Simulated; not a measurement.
**B2H2F2: single points off equilibrium**

The atoms stand at a structure displaced at random from a GFN2-xTB minimum. How far do the functionals agree with CCSD(T) there?

Method: single points in def2-TZVPP; program: unnamed code, Gaussian basis.

Cores are frozen in the correlated methods.

## 1. The starting structure

SMILES `BB(F)F`, 6 atoms, charge 0, spin multiplicity 1.

Atoms are counted from 1 here; the program's logs count them from 0.

Bond lengths: B1–B2 1.491 Å, B1–H5 1.166 Å, B1–H6 1.127 Å, B2–F3 1.395 Å, B2–F4 1.231 Å. Angles: B2–B1–H5 126.4°, B2–B1–H6 121.9°, H5–B1–H6 109.3°, B1–B2–F3 112.1°, B1–B2–F4 145.0°, F3–B2–F4 102.9°.

Coordinates:

```xyz
6
B2F2H2
B    -0.31520    0.56530   -0.35720
B     0.30540   -0.55970    0.39900
F     0.58900   -1.65080   -0.42230
F     0.69270   -0.94050    1.50370
H    -1.43630    0.88400   -0.32580
H     0.30080    1.40970   -0.77930
```

## 2. CCSD(T)/def2-TZVPP

run/in.yaml reads:

```yaml
crystal:
  periodic: [false, false, false]
  atoms:
    - {symbol: B, position_ang: [-0.315200, 0.565300, -0.357200]}
    - {symbol: B, position_ang: [0.305400, -0.559700, 0.399000]}
    - {symbol: F, position_ang: [0.589000, -1.650800, -0.422300]}
    - {symbol: F, position_ang: [0.692700, -0.940500, 1.503700]}
    - {symbol: H, position_ang: [-1.436300, 0.884000, -0.325800]}
    - {symbol: H, position_ang: [0.300800, 1.409700, -0.779300]}
basis:
  gaussian: {orbitals: def2-TZVPP}
correlation: {method: ccsd_t}
output: {forces: true}
```

The command line of these runs was not kept.

Standard output, shortened:

```text
Functional definition: HF
  name "HF"
  cite "Fock, Z. Phys. 61, 126 (1930) doi:10.1007/BF01340294"
  parent pbe
[...]
950 factors; integrals over basis functions are off by at most 1.0e-3 eV
[...]
mean field -6790.86785066 eV, -249.5597904962 hartree, gradient 1.7e-6 eV, S^2 0.000000; 0 other end points of the search recorded, 0 dependent functions left out
4 core orbitals not correlated: weight in the atoms' cores, before any rotation towards them, 1.000 or more for the frozen orbitals, at most 0.000 for the correlated occupied ones
reference -6790.86785066 eV, -249.5597904962 hartree; 11, 11 occupied and 137, 137 virtual orbitals, 950 factors
second order -18.67158330 eV of doubles, -0.00000000 eV of singles
cycle   1  -18.75921725 eV  change   -8.8e-2 eV  update   9.4e-2
[...]
cycle  11  -19.25011475 eV  change    2.0e-5 eV  update   8.1e-6
perturbative correction -0.56794733 eV, -0.0208716794 hartree
[...]
Total energy: -6810.68591274 eV, -250.2880908444 hartree
Atom 0 at    -0.315200     0.565300    -0.357200 Å, force    -2.690329     4.148719    -0.652363 eV/Å
Atom 1 at     0.305400    -0.559700     0.399000 Å, force     1.685945    -5.920720    -2.854209 eV/Å
Atom 2 at     0.589000    -1.650800    -0.422300 Å, force    -0.592657     0.826377    -1.137189 eV/Å
Atom 3 at     0.692700    -0.940500     1.503700 Å, force     1.175749     0.295899     6.057417 eV/Å
Atom 4 at    -1.436300     0.884000    -0.325800 Å, force    -0.851115    -0.390389    -0.289416 eV/Å
Atom 5 at     0.300800     1.409700    -0.779300 Å, force     1.272407     1.040114    -1.124240 eV/Å
Dipole moment:    -0.137787     0.343903     0.002495 e Å
```

It took 69 s on 4 threads, shared host; peak memory 2 GiB.

## 3. PBE0-D4/def2-TZVPP

Changes to run/in.yaml since step 2:

```diff
@@ -11,3 +11,3 @@
   gaussian: {orbitals: def2-TZVPP}
-correlation: {method: ccsd_t}
-output: {forces: true}
+hamiltonian: {xc: pbe0, dispersion: d4}
+output: {forces: true, orbitals: {seedname: orbitals}}
```

Standard output, shortened:

```text
Functional definition: PBE0
  name "PBE0"
  cite "Adamo & Barone, J. Chem. Phys. 110, 6158 (1999) doi:10.1063/1.478522"
  cite "Perdew, Burke & Ernzerhof, Phys. Rev. Lett. 77, 3865 (1996) doi:10.1103/PhysRevLett.77.3865"
  parent pbe
[...]
768 factors; their error is unknown
[...]
mean field -6815.37432644 eV, -250.4603868700 hartree, gradient 6.1e-5 eV, S^2 0.000000; 0 other end points of the search recorded, 0 dependent functions left out
[...]
reference -6815.37435680 eV, -250.4603879858 hartree; 15, 15 occupied and 137, 137 virtual orbitals, 768 factors
Total energy: -6815.43183671 eV, -250.4625003334 hartree
Atom 0 at    -0.315200     0.565300    -0.357200 Å, force    -2.479279     3.649604    -0.506683 eV/Å
Atom 1 at     0.305400    -0.559700     0.399000 Å, force     1.598769    -5.622343    -2.764047 eV/Å
Atom 2 at     0.589000    -1.650800    -0.422300 Å, force    -0.617463     0.918062    -1.036580 eV/Å
Atom 3 at     0.692700    -0.940500     1.503700 Å, force     1.104083     0.298641     5.712243 eV/Å
Atom 4 at    -1.436300     0.884000    -0.325800 Å, force    -0.873027    -0.340314    -0.289162 eV/Å
Atom 5 at     0.300800     1.409700    -0.779300 Å, force     1.266917     1.096350    -1.115770 eV/Å
Dipole moment:    -0.138299     0.342873    -0.006555 e Å
```

Run time: 1 s. Hardware: 4 threads, shared host; peak memory 0.23 GiB.

## 4. wB97M-V/def2-TZVPP

Changes to run/in.yaml since step 3:

```diff
@@ -11,3 +11,3 @@
   gaussian: {orbitals: def2-TZVPP}
-hamiltonian: {xc: pbe0, dispersion: d4}
-output: {forces: true, orbitals: {seedname: orbitals}}
+hamiltonian: {xc: {name: wB97M-V}}
+output: {forces: true}
```

The log in run was not kept; the run's report gives a total energy of -6820.609068 eV.

It took 2.9 s on 4 threads, shared host; peak memory 0.3 GiB.

## 5. r2SCAN-D4/def2-TZVPP

Changes to run/in.yaml since step 4:

```diff
@@ -11,3 +11,3 @@
   gaussian: {orbitals: def2-TZVPP}
-hamiltonian: {xc: {name: wB97M-V}}
+hamiltonian: {xc: r2scan, dispersion: d4}
 output: {forces: true}
```

The log in run was not kept; the run's report gives a total energy of -6819.414475 eV.

It took 1.6 s on 4 threads, shared host; peak memory 0.16 GiB.

## 6. PBE-D4/def2-TZVPP

Changes to run/in.yaml since step 5:

```diff
@@ -11,3 +11,3 @@
   gaussian: {orbitals: def2-TZVPP}
-hamiltonian: {xc: r2scan, dispersion: d4}
+hamiltonian: {xc: pbe, dispersion: d4}
 output: {forces: true}
```

The log in run was not kept; the run's report gives a total energy of -6815.037979 eV.

Wall time 0.8 s (4 threads, shared host); peak memory 0.14 GiB.

## 7. wB97X-V/def2-TZVPP

Changes to run/in.yaml since step 6:

```diff
@@ -11,3 +11,3 @@
   gaussian: {orbitals: def2-TZVPP}
-hamiltonian: {xc: pbe, dispersion: d4}
+hamiltonian: {xc: {name: wB97X-V}}
 output: {forces: true}
```

Standard output, shortened:

```text
Functional definition: wB97X-V
  name "wB97X-V"
  cite "Mardirossian & Head-Gordon, Phys. Chem. Chem. Phys. 16, 9904 (2014) doi:10.1039/C3CP54374A"
  cite "Becke, J. Chem. Phys. 107, 8554 (1997) doi:10.1063/1.475007"
  cite "Vydrov & Van Voorhis, J. Chem. Phys. 133, 244103 (2010) doi:10.1063/1.3521275"
[...]
      + integral(e_c_pw_opposite_spin*poly(b97_u_opposite, cos0, cos1)) + vv10(b, c)
768 factors; their error is unknown
188 factors; integrals over basis functions are off by at most 1.1e-5 eV
[...]
mean field -6820.41832680 eV, -250.6457504645 hartree, gradient 6.3e-5 eV, S^2 0.000000; 0 other end points of the search recorded, 0 dependent functions left out
[...]
reference -6820.41832480 eV, -250.6457503909 hartree; 15, 15 occupied and 137, 137 virtual orbitals, 768 factors
Total energy: -6820.41832480 eV, -250.6457503909 hartree
Atom 0 at    -0.315200     0.565300    -0.357200 Å, force    -2.618317     3.930759    -0.625391 eV/Å
Atom 1 at     0.305400    -0.559700     0.399000 Å, force     1.552196    -5.582441    -2.872544 eV/Å
Atom 2 at     0.589000    -1.650800    -0.422300 Å, force    -0.564515     0.726894    -1.182365 eV/Å
Atom 3 at     0.692700    -0.940500     1.503700 Å, force     1.225514     0.196639     6.096749 eV/Å
Atom 4 at    -1.436300     0.884000    -0.325800 Å, force    -0.896694    -0.364615    -0.283713 eV/Å
Atom 5 at     0.300800     1.409700    -0.779300 Å, force     1.301816     1.092764    -1.132737 eV/Å
Dipole moment:    -0.138108     0.344913    -0.001454 e Å
```

It took 2.6 s on 4 threads, shared host; peak memory 0.29 GiB.

## 8. BHLYP-D4/def2-TZVPP

Changes to run/in.yaml since step 7:

```diff
@@ -11,3 +11,3 @@
   gaussian: {orbitals: def2-TZVPP}
-hamiltonian: {xc: {name: wB97X-V}}
+hamiltonian: {xc: {name: BHLYP}, dispersion: d4}
 output: {forces: true}
```

The log in run was not kept; the run's report gives a total energy of -6820.298925 eV.

It took 1.1 s on 4 threads, shared host; peak memory 0.25 GiB.

## 9. Comparison

| method | RMS force component (eV/Å) | RMS error against CCSD(T) (eV/Å) | angle to CCSD(T) forces (°) | dipole (D) |
| --- | --- | --- | --- | --- |
| CCSD(T) | 2.542 | reference | reference | 1.78 |
| PBE0-D4 | 2.390 | 0.178 | 2.1 | 1.78 |
| wB97M-V | 2.410 | 0.164 | 2.2 | 1.76 |
| r2SCAN-D4 | 2.349 | 0.250 | 3.7 | 1.68 |
| PBE-D4 | 2.341 | 0.427 | 8.8 | 1.56 |
| wB97X-V | 2.480 | 0.110 | 2.1 | 1.78 |
| BHLYP-D4 | 2.467 | 0.262 | 5.7 | 1.95 |

Energy less the free neutral atoms in their ground states at the same level (atoms from separate runs):

```
      method                    rung  energy less atoms (kJ/mol)  from CCSD(T) (kJ/mol)
      PBE-D4                     GGA                     -2337.7                 -125.6
   r2SCAN-D4                meta-GGA                     -2311.1                  -99.0
     PBE0-D4                  hybrid                     -2288.2                  -76.1
    BHLYP-D4                  hybrid                     -2224.7                  -12.6
     wB97X-V  range-separated hybrid                     -2281.3                  -69.2
     wB97M-V  range-separated hybrid                     -2296.6                  -84.5
Hartree-Fock            wavefunction                     -1764.1                 +448.0
         MP2            wavefunction                     -2298.6                  -86.5
        CCSD            wavefunction                     -2182.2                  +29.9
     CCSD(T)            wavefunction                     -2212.1                      0
```

Cost and force error (times from a shared host):

```csv
method,time,RMS force error (eV/Å)
CCSD(T),69 s,0
PBE0-D4,1 s,0.178
wB97M-V,2.9 s,0.164
r2SCAN-D4,1.6 s,0.250
PBE-D4,0.8 s,0.427
wB97X-V,2.6 s,0.110
BHLYP-D4,1.1 s,0.262
```

## 10. Outcome

| quantity | value |
| --- | --- |
| energy less free atoms, CCSD(T)/def2-TZVPP | -2212.1 kJ/mol |
| RMS force component | 2.341 to 2.542 eV/Å over the methods |
| RMS force error | PBE0-D4 0.178, wB97M-V 0.164, r2SCAN-D4 0.250, PBE-D4 0.427, wB97X-V 0.110, BHLYP-D4 0.262 eV/Å |
| HOMO and LUMO, PBE0-D4 | -10.06 and -2.70 eV |
| T1 diagnostic | 0.014 |

In words: Against CCSD(T) the functionals' energies less atoms differ by -125.6 to -12.6 kJ/mol, PBE-D4 by -125.6 kJ/mol. A larger basis would deepen the CCSD(T) value, while the functionals are nearly converged already, so the order here is not reliable. On forces the order runs from wB97X-V to PBE-D4. Frozen-core CCSD(T) forces in triple zeta carry basis errors of their own, and this is one geometry, so small gaps rank nothing.
